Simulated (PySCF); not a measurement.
# GeP⁺ (triplet): the SCF solver's settings, part 2 of 3

PySCF 2.14.0; each run moves one setting of the base script, with the edits that it forces.

## 4. Initial guess huckel

Run 2 changes initial guess: minao → huckel.

Contents of input.py:

```python
from pyscf import gto, scf, mcscf, mrpt

mol = gto.M(
    atom='Ge 0 0 0; P 0 0 2.325',
    basis='cc-pvdz',
    charge=1,
    spin=2,
    verbose=4,
)
mf = scf.ROHF(mol)
mf = mf.density_fit(auxbasis='def2-universal-jkfit')
mf.init_guess = 'huckel'
mf.kernel()
mc = mcscf.CASSCF(mf, 6, 8)
mc.kernel()
mc.analyze()
mrpt.NEVPT(mc).kernel()
mf.dip_moment()
print('orbital energies (hartree):', mf.mo_energy[..., max(0, mol.nelec[1]-3):mol.nelec[0]+3].round(4))
```

Started as:

```bash
$ python input.py
```

The log of the run:

```text
[... 22 set-up lines left out, the same as in an earlier log ...]
initial guess = huckel
[... 12 set-up lines left out, the same as in an earlier log ...]
Initial guess from on-the-fly Huckel, doi:10.1021/acs.jctc.8b01089.
Initial guess from on-the-fly Huckel, doi:10.1021/acs.jctc.8b01089.
Spherically averaged atomic HF for {'Ge', 'P'}
[... 1 set-up line left out, the same as in an earlier log ...]
******** <class 'pyscf.scf.atom_hf.AtomSphAverageRHF'> ********
method = AtomSphAverageRHF
initial guess = minao
[... 9 set-up lines left out, the same as in an earlier log ...]
direct_scf = True
direct_scf_tol = 1e-13
atom = Ge
[... 1 set-up line left out, the same as in an earlier log ...]
Initial guess from minao.
init E= -2074.43471541758
cycle= 1 E= -2075.07140974078  delta_E= -0.637  |g|=    0  |ddm|= 0.389
cycle= 2 E= -2075.07196921956  delta_E= -0.000559  |g|=    0  |ddm|= 0.0642
cycle= 3 E= -2075.07199966644  delta_E= -3.04e-05  |g|=    0  |ddm|= 0.0117
cycle= 4 E= -2075.07199983951  delta_E= -1.73e-07  |g|=    0  |ddm|= 0.00122
cycle= 5 E= -2075.07199984079  delta_E= -1.28e-09  |g|=    0  |ddm|= 0.000155
cycle= 6 E= -2075.07199984083  delta_E= -4.68e-11  |g|=    0  |ddm|= 3.42e-05
Extra cycle  E= -2075.07199984084  delta_E= -1.82e-12  |g|=    0  |ddm|= 3e-07
Atomic HF for atom  Ge  converged. SCF energy = -2075.07199984084

******** <class 'pyscf.scf.atom_hf.AtomSphAverageRHF'> ********
method = AtomSphAverageRHF
initial guess = minao
damping factor = 0
level_shift factor = 0
DIIS = <class 'pyscf.scf.diis.CDIIS'>
diis_start_cycle = 1
diis_space = 8
diis_damp = 0
SCF conv_tol = 1e-09
SCF conv_tol_grad = None
SCF max_cycles = 50
direct_scf = True
direct_scf_tol = 1e-13
atom = P
Set gradient conv threshold to 3.16228e-05
Initial guess from minao.
init E= -340.340723079628
cycle= 1 E= -340.363909445509  delta_E= -0.0232  |g|=    0  |ddm|= 0.278
cycle= 2 E= -340.364486403395  delta_E= -0.000577  |g|=    0  |ddm|= 0.0885
cycle= 3 E= -340.364513764043  delta_E= -2.74e-05  |g|=    0  |ddm|= 0.0118
cycle= 4 E= -340.364515245008  delta_E= -1.48e-06  |g|=    0  |ddm|= 0.00548
cycle= 5 E= -340.364515245241  delta_E= -2.32e-10  |g|=    0  |ddm|= 5.03e-05
Extra cycle  E= -340.36451524524  delta_E= 1.71e-13  |g|=    0  |ddm|= 3.14e-07
Atomic HF for atom  P  converged. SCF energy = -340.36451524524

[... the frontier-level lines of each cycle are left out ...]

******** <class 'pyscf.df.df.DF'> ********
auxbasis = def2-universal-jkfit
init E= -2415.50372680167
cycle= 1 E= -2415.57013543197  delta_E= -0.0664  |g|= 0.452  |ddm|= 1.08
cycle= 2 E= -2415.5759874251  delta_E= -0.00585  |g|= 0.459  |ddm|= 0.942
cycle= 3 E= -2415.71313512631  delta_E= -0.137  |g|= 0.0256  |ddm|= 0.484
cycle= 4 E= -2415.7149989003  delta_E= -0.00186  |g|= 0.0248  |ddm|= 0.0656
cycle= 5 E= -2415.71603600301  delta_E= -0.00104  |g|= 0.0177  |ddm|= 0.036
cycle= 6 E= -2415.71757736114  delta_E= -0.00154  |g|= 0.0103  |ddm|= 0.0789
cycle= 7 E= -2415.7181650456  delta_E= -0.000588  |g|= 0.00287  |ddm|= 0.0672
cycle= 8 E= -2415.71819257531  delta_E= -2.75e-05  |g|= 0.00111  |ddm|= 0.011
cycle= 9 E= -2415.71819785956  delta_E= -5.28e-06  |g|= 0.000567  |ddm|= 0.00829
cycle= 10 E= -2415.71819896562  delta_E= -1.11e-06  |g|= 0.000236  |ddm|= 0.00357
cycle= 11 E= -2415.71819921192  delta_E= -2.46e-07  |g|= 9e-05  |ddm|= 0.00176
cycle= 12 E= -2415.71819923952  delta_E= -2.76e-08  |g|= 5.05e-05  |ddm|= 0.000773
cycle= 13 E= -2415.71819925566  delta_E= -1.61e-08  |g|= 1.97e-05  |ddm|= 0.000421
cycle= 14 E= -2415.71819925735  delta_E= -1.69e-09  |g|= 5.12e-06  |ddm|= 0.000127
cycle= 15 E= -2415.71819925743  delta_E= -8.14e-11  |g|= 1.26e-06  |ddm|= 2.87e-05
Extra cycle  E= -2415.71819925743  delta_E= -3.64e-12  |g|= 9.65e-07  |ddm|= 2.44e-06
converged SCF energy = -2415.71819925743

******** <class 'pyscf.mcscf.df.DFCASSCF'> ********
CAS (5e+3e, 6o), ncore = 19, nvir = 20
max_cycle_macro = 50
max_cycle_micro = 4
conv_tol = 1e-07
conv_tol_grad = None
orbital rotation max_stepsize = 0.02
orbital rotation threshold for CI restart = 0.01
augmented hessian ah_max_cycle = 30
augmented hessian ah_conv_tol = 1e-12
augmented hessian ah_linear dependence = 1e-14
augmented hessian ah_level shift = 1e-08
augmented hessian ah_start_tol = 2.5
augmented hessian ah_start_cycle = 3
augmented hessian ah_grad_trust_region = 3
kf_trust_region = 3
kf_interval = 4
ci_response_space = 4
ci_grad_trust_region = 3
with_dep4 0
natorb = False
canonicalization = True
sorting_mo_energy = False
ao2mo_level = 2
internal_rotation = False
******** <class 'pyscf.fci.direct_spin1.FCISolver'> ********
max. cycles = 50
conv_tol = 1e-08
davidson only = False
linear dependence = 1e-12
level shift = 0.001
max iter space = 12
nroots = 1
pspace_size = 400
spin = None
DFCASCI/DFCASSCF: density fitting for JK matrix and 2e integral transformation
CASCI E = -2415.76726625163  S^2 = 2.0000000
Set conv_tol_grad to 0.000316228
macro iter   1 ( 21 JK    4 micro), CASSCF E = -2415.77762856764  dE = -1.03623160e-02  S^2 = 2.0000000
               |grad[o]|=0.0816  |grad[c]|=0.0147  |ddm|=0.0564  |maxRot[o]|=0.313
macro iter   2 ( 12 JK    4 micro), CASSCF E = -2415.77858104273  dE = -9.52475095e-04  S^2 = 2.0000000
               |grad[o]|= 0.03  |grad[c]|=0.0245  |ddm|=0.0332  |maxRot[o]|=0.101
macro iter   3 (  7 JK    2 micro), CASSCF E = -2415.77867635721  dE = -9.53144768e-05  S^2 = 2.0000000
               |grad[o]|=0.00492  |grad[c]|=0.00576  |ddm|=0.00484  |maxRot[o]|=0.0693
macro iter   4 (  5 JK    2 micro), CASSCF E = -2415.77870575960  dE = -2.94023907e-05  S^2 = 2.0000000
               |grad[o]|=0.00288  |grad[c]|=0.00242  |ddm|=0.00349  |maxRot[o]|=0.029
macro iter   5 (  9 JK    3 micro), CASSCF E = -2415.77868466984  dE =  2.10897551e-05  S^2 = 2.0000000
               |grad[o]|=0.00168  |grad[c]|=0.00683  |ddm|=0.0027  |maxRot[o]|=0.0569
macro iter   6 ( 17 JK    4 micro), CASSCF E = -2415.77870627051  dE = -2.16006642e-05  S^2 = 2.0000000
               |grad[o]|=0.00123  |grad[c]|=0.00168  |ddm|=0.00142  |maxRot[o]|=0.0259
macro iter   7 (  6 JK    2 micro), CASSCF E = -2415.77871606629  dE = -9.79578181e-06  S^2 = 2.0000000
               |grad[o]|=0.000446  |grad[c]|=0.00166  |ddm|=0.000416  |maxRot[o]|=0.0263
macro iter   8 (  6 JK    2 micro), CASSCF E = -2415.77871727421  dE = -1.20791810e-06  S^2 = 2.0000000
               |grad[o]|=0.000206  |grad[c]|=0.000429  |ddm|=0.000343  |maxRot[o]|=0.0142
macro iter   9 (  4 JK    1 micro), CASSCF E = -2415.77871730680  dE = -3.25953806e-08  S^2 = 2.0000000
               |grad[o]|=8.25e-05  |grad[c]|=3.01e-05  |ddm|=0.000125  |maxRot[o]|=0.00182
1-step CASSCF converged in   9 macro ( 87 JK  24 micro) steps
CASSCF canonicalization
Density matrix diagonal elements [1.99507204 1.96778959 0.96719713 1.98556943 1.         0.0843718 ]
CASSCF energy = -2415.77871730680
CASCI E = -2415.77871730680  E(CI) = -14.3476573755129  S^2 = 2.0000000
Natural occ [1.99940189 1.99879128 1.95023789 1.00314937 1.         0.04841957]
Natural orbital (expansion on meta-Lowdin AOs) in CAS space
               #1        #2        #3        #4        #5
0 Ge 1s          0.00042  -0.00006  -0.00080  -0.00000  -0.00000
0 Ge 2s         -0.00158  -0.00003   0.00291   0.00000   0.00000
0 Ge 3s         -0.01672   0.00306   0.01637   0.00000   0.00000
0 Ge 4s         -0.38523   0.09791   0.87411   0.00000   0.00000
0 Ge 5s          0.04521  -0.00958   0.00264  -0.00000  -0.00000
0 Ge 2px        -0.00000   0.00000   0.00000   0.00017  -0.00013
0 Ge 2py         0.00000   0.00000   0.00000   0.00012   0.00017
0 Ge 2pz        -0.00035  -0.00019  -0.00030  -0.00000  -0.00000
0 Ge 3px        -0.00000  -0.00000  -0.00000  -0.00147   0.00118
0 Ge 3py        -0.00000  -0.00000  -0.00000  -0.00107  -0.00162
0 Ge 3pz         0.00362  -0.00522   0.00114  -0.00000   0.00000
0 Ge 4px         0.00000   0.00000   0.00000   0.29724  -0.22051
0 Ge 4py        -0.00000  -0.00000  -0.00000   0.21582   0.30370
0 Ge 4pz        -0.50471   0.16210  -0.45375   0.00000  -0.00000
0 Ge 5px        -0.00000   0.00000  -0.00000  -0.00623   0.00290
0 Ge 5py         0.00000  -0.00000  -0.00000  -0.00452  -0.00400
0 Ge 5pz         0.06571  -0.02100   0.03670  -0.00000   0.00000
0 Ge 3dxy       -0.06907  -0.00193   0.05941   0.00000  -0.00000
0 Ge 3dyz        0.00000   0.00000   0.00000  -0.00100  -0.00103
0 Ge 3dz^2       0.05040   0.00024  -0.03134  -0.00000   0.00000
0 Ge 3dxz        0.00000   0.00000   0.00000  -0.00137   0.00075
0 Ge 3dx2-y2    -0.02249  -0.00063   0.01934   0.00000   0.00000
0 Ge 4dxy        0.00251  -0.00006   0.01230   0.00000   0.00000
0 Ge 4dyz       -0.00000   0.00000  -0.00000   0.04348   0.06267
0 Ge 4dz^2      -0.07950   0.01662  -0.03874  -0.00000  -0.00000
0 Ge 4dxz       -0.00000  -0.00000  -0.00000   0.05989  -0.04550
0 Ge 4dx2-y2     0.00082  -0.00002   0.00401  -0.00000   0.00000
1 P 1s           0.00215  -0.02118   0.00021   0.00000  -0.00000
1 P 2s          -0.02240   0.22982  -0.00240  -0.00000   0.00000
1 P 3s           0.01656   0.94170  -0.03304  -0.00000   0.00000
1 P 4s           0.02884  -0.02123   0.00792   0.00000   0.00000
1 P 2px         -0.00000  -0.00000   0.00000  -0.00491   0.00356
1 P 2py         -0.00000  -0.00000  -0.00000  -0.00356  -0.00491
1 P 2pz         -0.00345  -0.00155  -0.00040  -0.00000  -0.00000
1 P 3px          0.00000   0.00000   0.00000   0.74758  -0.54064
1 P 3py         -0.00000  -0.00000  -0.00000   0.54279   0.74462
1 P 3pz          0.75188   0.15049   0.14284   0.00000   0.00000
1 P 4px         -0.00000  -0.00000  -0.00000   0.00013  -0.00116
1 P 4py         -0.00000  -0.00000   0.00000   0.00010   0.00160
1 P 4pz         -0.04064  -0.00740   0.00345  -0.00000  -0.00000
1 P 3dxy         0.00031   0.00046   0.00013   0.00000   0.00000
1 P 3dyz         0.00000   0.00000   0.00000  -0.04552  -0.06430
[... 71 lines left out ...]
<mo_coeff-mcscf|mo_coeff-hf>  23     23       0.99808471
<mo_coeff-mcscf|mo_coeff-hf>  24     24       0.99936900
<mo_coeff-mcscf|mo_coeff-hf>  25     25       0.91315347
<mo_coeff-mcscf|mo_coeff-hf>  26     26       0.99965257
<mo_coeff-mcscf|mo_coeff-hf>  27     27       0.99859639
<mo_coeff-mcscf|mo_coeff-hf>  28     28       0.99739634
<mo_coeff-mcscf|mo_coeff-hf>  29     31      -0.60195726
<mo_coeff-mcscf|mo_coeff-hf>  29     33       0.70294358
<mo_coeff-mcscf|mo_coeff-hf>  30     29       0.99727036
<mo_coeff-mcscf|mo_coeff-hf>  31     30       0.99990882
<mo_coeff-mcscf|mo_coeff-hf>  32     31       0.79087319
<mo_coeff-mcscf|mo_coeff-hf>  32     33       0.59002229
<mo_coeff-mcscf|mo_coeff-hf>  33     32       0.99968265
<mo_coeff-mcscf|mo_coeff-hf>  34     34       0.99745371
<mo_coeff-mcscf|mo_coeff-hf>  35     35       0.99993511
<mo_coeff-mcscf|mo_coeff-hf>  36     36       0.99716552
<mo_coeff-mcscf|mo_coeff-hf>  37     38       0.99922990
<mo_coeff-mcscf|mo_coeff-hf>  38     37       0.99986701
<mo_coeff-mcscf|mo_coeff-hf>  39     39       0.99478361
<mo_coeff-mcscf|mo_coeff-hf>  40     41       0.99632329
<mo_coeff-mcscf|mo_coeff-hf>  41     40       0.99993520
<mo_coeff-mcscf|mo_coeff-hf>  42     42       0.99807308
<mo_coeff-mcscf|mo_coeff-hf>  43     44       0.99400782
<mo_coeff-mcscf|mo_coeff-hf>  44     43       0.99974992
<mo_coeff-mcscf|mo_coeff-hf>  45     45       0.99963236
** Largest CI components **
  [alpha occ-orbitals] [beta occ-orbitals]            CI coefficient
  [0 1 2 3 4]          [0 1 3]                        -0.966884262953
  [0 1 3 4 5]          [0 1 3]                         0.198369236797
 ** Mulliken pop on meta-lowdin orthogonal AOs  **
 ** Mulliken pop  **
pop of  0 Ge 1s           2.00000
pop of  0 Ge 2s           1.99999
pop of  0 Ge 3s           1.99980
pop of  0 Ge 4s           1.82639
pop of  0 Ge 5s           0.00447
pop of  0 Ge 2px          2.00000
pop of  0 Ge 2py          2.00000
pop of  0 Ge 2pz          2.00000
pop of  0 Ge 3px          1.99994
pop of  0 Ge 3py          1.99994
pop of  0 Ge 3pz          1.99998
pop of  0 Ge 4px          0.16146
pop of  0 Ge 4py          0.15175
pop of  0 Ge 4pz          0.96803
pop of  0 Ge 5px          0.00180
pop of  0 Ge 5py          0.00097
pop of  0 Ge 5pz          0.01220
pop of  0 Ge 3dxy         1.99973
pop of  0 Ge 3dyz         1.99990
pop of  0 Ge 3dz^2        1.99973
pop of  0 Ge 3dxz         1.99990
pop of  0 Ge 3dx2-y2      1.99988
pop of  0 Ge 4dxy         0.00041
pop of  0 Ge 4dyz         0.00716
pop of  0 Ge 4dz^2        0.01619
pop of  0 Ge 4dxz         0.00814
pop of  0 Ge 4dx2-y2      0.00013
pop of  1 P 1s            1.99999
pop of  1 P 2s            1.99913
pop of  1 P 3s            1.87732
pop of  1 P 4s            0.00288
pop of  1 P 2px           1.99995
pop of  1 P 2py           1.99995
pop of  1 P 2pz           1.99998
pop of  1 P 3px           0.85633
pop of  1 P 3py           0.85184
pop of  1 P 3pz           1.22289
pop of  1 P 4px           0.00007
pop of  1 P 4py           0.00004
pop of  1 P 4pz           0.00349
pop of  1 P 3dxy          0.00000
pop of  1 P 3dyz          0.00626
pop of  1 P 3dz^2         0.01582
pop of  1 P 3dxz          0.00619
pop of  1 P 3dx2-y2       0.00000
 ** Mulliken atomic charges  **
charge of    0Ge =      0.84211
charge of    1P =      0.15789
Mulliken spin population analysis on meta-Lowdin AOs:
 ** Mulliken pop on meta-lowdin orthogonal AOs  **
 ** Mulliken pop  **
pop of  0 Ge 1s           0.00000
pop of  0 Ge 2s           0.00000
pop of  0 Ge 3s           0.00000
pop of  0 Ge 4s           0.00058
pop of  0 Ge 5s           0.00000
pop of  0 Ge 2px          0.00000
pop of  0 Ge 2py          0.00000
pop of  0 Ge 2pz         -0.00000
pop of  0 Ge 3px          0.00000
pop of  0 Ge 3py          0.00000
pop of  0 Ge 3pz          0.00000
pop of  0 Ge 4px          0.13226
pop of  0 Ge 4py          0.13633
pop of  0 Ge 4pz         -0.00019
pop of  0 Ge 5px          0.00011
pop of  0 Ge 5py          0.00007
pop of  0 Ge 5pz         -0.00000
pop of  0 Ge 3dxy         0.00001
pop of  0 Ge 3dyz         0.00000
pop of  0 Ge 3dz^2        0.00000
pop of  0 Ge 3dxz         0.00000
pop of  0 Ge 3dx2-y2      0.00000
pop of  0 Ge 4dxy        -0.00000
pop of  0 Ge 4dyz         0.00607
pop of  0 Ge 4dz^2       -0.00000
pop of  0 Ge 4dxz         0.00614
pop of  0 Ge 4dx2-y2     -0.00000
pop of  1 P 1s            0.00000
pop of  1 P 2s            0.00002
pop of  1 P 3s            0.00019
pop of  1 P 4s            0.00000
pop of  1 P 2px           0.00004
pop of  1 P 2py           0.00004
pop of  1 P 2pz          -0.00000
pop of  1 P 3px           0.85492
pop of  1 P 3py           0.85106
pop of  1 P 3pz          -0.00006
pop of  1 P 4px           0.00000
pop of  1 P 4py           0.00000
pop of  1 P 4pz           0.00000
pop of  1 P 3dxy         -0.00000
pop of  1 P 3dyz          0.00623
pop of  1 P 3dz^2         0.00000
pop of  1 P 3dxz          0.00616
pop of  1 P 3dx2-y2      -0.00000
 ** Mulliken atomic charges  **
charge of    0Ge =     31.71860
charge of    1P =     13.28140
spop of 0 Ge 1s         0.00000
spop of 0 Ge 2s         0.00000
spop of 0 Ge 3s         0.00000
spop of 0 Ge 4s         0.00058
spop of 0 Ge 5s         0.00000
spop of 0 Ge 2px        0.00000
spop of 0 Ge 2py        0.00000
spop of 0 Ge 2pz       -0.00000
spop of 0 Ge 3px        0.00000
spop of 0 Ge 3py        0.00000
spop of 0 Ge 3pz        0.00000
spop of 0 Ge 4px        0.13226
spop of 0 Ge 4py        0.13633
spop of 0 Ge 4pz       -0.00019
spop of 0 Ge 5px        0.00011
spop of 0 Ge 5py        0.00007
spop of 0 Ge 5pz       -0.00000
spop of 0 Ge 3dxy       0.00001
spop of 0 Ge 3dyz       0.00000
spop of 0 Ge 3dz^2      0.00000
spop of 0 Ge 3dxz       0.00000
spop of 0 Ge 3dx2-y2    0.00000
spop of 0 Ge 4dxy      -0.00000
spop of 0 Ge 4dyz       0.00607
spop of 0 Ge 4dz^2     -0.00000
spop of 0 Ge 4dxz       0.00614
spop of 0 Ge 4dx2-y2   -0.00000
spop of 1 P 1s          0.00000
spop of 1 P 2s          0.00002
spop of 1 P 3s          0.00019
spop of 1 P 4s          0.00000
spop of 1 P 2px         0.00004
spop of 1 P 2py         0.00004
spop of 1 P 2pz        -0.00000
spop of 1 P 3px         0.85492
spop of 1 P 3py         0.85106
spop of 1 P 3pz        -0.00006
spop of 1 P 4px         0.00000
spop of 1 P 4py         0.00000
spop of 1 P 4pz         0.00000
spop of 1 P 3dxy       -0.00000
spop of 1 P 3dyz        0.00623
spop of 1 P 3dz^2       0.00000
spop of 1 P 3dxz        0.00616
spop of 1 P 3dx2-y2    -0.00000
Mulliken atomic spins:
spin of  0Ge =      0.28140
spin of  1P =      1.71860

******** <class 'pyscf.mrpt.nevpt2.NEVPT'> ********
NEVPT2 (5e+3e, 6o), ncore = 19, nvir = 20
root = 0
Natural occ [1.99940189 1.99879128 1.95023789 1.00314937 1.         0.04841957]
Natural orbital (expansion on meta-Lowdin AOs) in CAS space
               #1        #2        #3        #4        #5
0 Ge 1s          0.00042  -0.00006  -0.00080  -0.00000  -0.00000
0 Ge 2s         -0.00158  -0.00003   0.00291   0.00000   0.00000
0 Ge 3s         -0.01672   0.00306   0.01637   0.00000   0.00000
0 Ge 4s         -0.38523   0.09791   0.87411   0.00000   0.00000
0 Ge 5s          0.04521  -0.00958   0.00264  -0.00000  -0.00000
0 Ge 2px        -0.00000   0.00000   0.00000   0.00017  -0.00013
0 Ge 2py         0.00000   0.00000   0.00000   0.00012   0.00017
0 Ge 2pz        -0.00035  -0.00019  -0.00030  -0.00000  -0.00000
0 Ge 3px        -0.00000  -0.00000  -0.00000  -0.00147   0.00118
0 Ge 3py        -0.00000  -0.00000  -0.00000  -0.00107  -0.00162
0 Ge 3pz         0.00362  -0.00522   0.00114  -0.00000   0.00000
0 Ge 4px         0.00000   0.00000   0.00000   0.29724  -0.22051
0 Ge 4py        -0.00000  -0.00000  -0.00000   0.21582   0.30370
0 Ge 4pz        -0.50471   0.16210  -0.45375   0.00000  -0.00000
0 Ge 5px        -0.00000   0.00000  -0.00000  -0.00623   0.00290
0 Ge 5py         0.00000  -0.00000  -0.00000  -0.00452  -0.00400
0 Ge 5pz         0.06571  -0.02100   0.03670  -0.00000   0.00000
0 Ge 3dxy       -0.06907  -0.00193   0.05941   0.00000  -0.00000
0 Ge 3dyz        0.00000   0.00000   0.00000  -0.00100  -0.00103
0 Ge 3dz^2       0.05040   0.00024  -0.03134  -0.00000   0.00000
0 Ge 3dxz        0.00000   0.00000   0.00000  -0.00137   0.00075
0 Ge 3dx2-y2    -0.02249  -0.00063   0.01934   0.00000   0.00000
0 Ge 4dxy        0.00251  -0.00006   0.01230   0.00000   0.00000
0 Ge 4dyz       -0.00000   0.00000  -0.00000   0.04348   0.06267
0 Ge 4dz^2      -0.07950   0.01662  -0.03874  -0.00000  -0.00000
0 Ge 4dxz       -0.00000  -0.00000  -0.00000   0.05989  -0.04550
0 Ge 4dx2-y2     0.00082  -0.00002   0.00401  -0.00000   0.00000
1 P 1s           0.00215  -0.02118   0.00021   0.00000  -0.00000
1 P 2s          -0.02240   0.22982  -0.00240  -0.00000   0.00000
1 P 3s           0.01656   0.94170  -0.03304  -0.00000   0.00000
1 P 4s           0.02884  -0.02123   0.00792   0.00000   0.00000
1 P 2px         -0.00000  -0.00000   0.00000  -0.00491   0.00356
1 P 2py         -0.00000  -0.00000  -0.00000  -0.00356  -0.00491
1 P 2pz         -0.00345  -0.00155  -0.00040  -0.00000  -0.00000
1 P 3px          0.00000   0.00000   0.00000   0.74758  -0.54064
1 P 3py         -0.00000  -0.00000  -0.00000   0.54279   0.74462
1 P 3pz          0.75188   0.15049   0.14284   0.00000   0.00000
1 P 4px         -0.00000  -0.00000  -0.00000   0.00013  -0.00116
1 P 4py         -0.00000  -0.00000   0.00000   0.00010   0.00160
1 P 4pz         -0.04064  -0.00740   0.00345  -0.00000  -0.00000
1 P 3dxy         0.00031   0.00046   0.00013   0.00000   0.00000
1 P 3dyz         0.00000   0.00000   0.00000  -0.04552  -0.06430
1 P 3dz^2       -0.08638   0.00769  -0.01703   0.00000  -0.00000
1 P 3dxz        -0.00000   0.00000  -0.00000  -0.06270   0.04669
1 P 3dx2-y2      0.00010   0.00015   0.00004  -0.00000   0.00000
               #6
0 Ge 1s          0.00000
0 Ge 2s         -0.00000
0 Ge 3s          0.00000
0 Ge 4s         -0.00000
0 Ge 5s         -0.00000
0 Ge 2px         0.00080
0 Ge 2py         0.00058
0 Ge 2pz        -0.00000
0 Ge 3px        -0.00383
0 Ge 3py        -0.00278
0 Ge 3pz         0.00000
0 Ge 4px         0.70619
0 Ge 4py         0.51274
0 Ge 4pz        -0.00000
0 Ge 5px        -0.18918
0 Ge 5py        -0.13735
0 Ge 5pz        -0.00000
0 Ge 3dxy        0.00000
0 Ge 3dyz       -0.00232
0 Ge 3dz^2       0.00000
0 Ge 3dxz       -0.00320
0 Ge 3dx2-y2    -0.00000
0 Ge 4dxy       -0.00000
0 Ge 4dyz       -0.16143
0 Ge 4dz^2      -0.00000
0 Ge 4dxz       -0.22234
0 Ge 4dx2-y2    -0.00000
1 P 1s          -0.00000
1 P 2s           0.00000
1 P 3s           0.00000
1 P 4s           0.00000
1 P 2px          0.00114
1 P 2py          0.00083
1 P 2pz         -0.00000
1 P 3px         -0.26178
1 P 3py         -0.19007
1 P 3pz         -0.00000
1 P 4px         -0.03504
1 P 4py         -0.02544
1 P 4pz         -0.00000
1 P 3dxy        -0.00000
1 P 3dyz         0.02396
1 P 3dz^2       -0.00000
1 P 3dxz         0.03300
1 P 3dx2-y2     -0.00000
<CAS-nat-orb|mo-hf>  20     20      -0.44485717
<CAS-nat-orb|mo-hf>  20     23       0.80868283
<CAS-nat-orb|mo-hf>  21     20       0.84893231
<CAS-nat-orb|mo-hf>  21     21      -0.46435886
<CAS-nat-orb|mo-hf>  22     21       0.79758155
<CAS-nat-orb|mo-hf>  22     23       0.52805176
<CAS-nat-orb|mo-hf>  23     22       0.97961012
<CAS-nat-orb|mo-hf>  24     24       0.99936900
<CAS-nat-orb|mo-hf>  25     25       0.89169746
Using density fitting integrals for NEVPT2
Sr    (-1)',   E = -0.03478196198645
Si    (+1)',   E = -0.00004405970638
Sijrs (0)  ,   E = -0.01714428263587
Sijr  (+1) ,   E = -0.00369477152832
Srsi  (-1) ,   E = -0.00771331501314
Srs   (-2) ,   E = -0.06749453112071
Sij   (+2) ,   E = -0.00020554256517
Sir   (0)' ,   E = -0.00235732439345
Nevpt2 Energy = -0.133435788949494

WARN: System has nonzero charge 1; the dipole moment is origin-dependent.
Location of origin: [0. 0. 0.]

Dipole moment(X, Y, Z, Debye): -0.00000, -0.00000,  2.47777
orbital energies (hartree): [-1.007  -0.788  -0.5354 -0.4481 -0.4021 -0.2137 -0.2079 -0.0712]
```

Run time: 6.7 s. Hardware: 1 thread, shared host.

Outcome: E(SCF) = -2415.718199 Eh (no change), 15 cycles, E(CAS) − E(SCF) = -0.06052 Eh, NEVPT2 = -0.13344 Eh.

Natural occupations of the active orbitals: 2.00, 2.00, 1.95, 1.00, 1.00, 0.05. All lie within 0.1 of a whole number.

(Continued in part 3 of 3.)
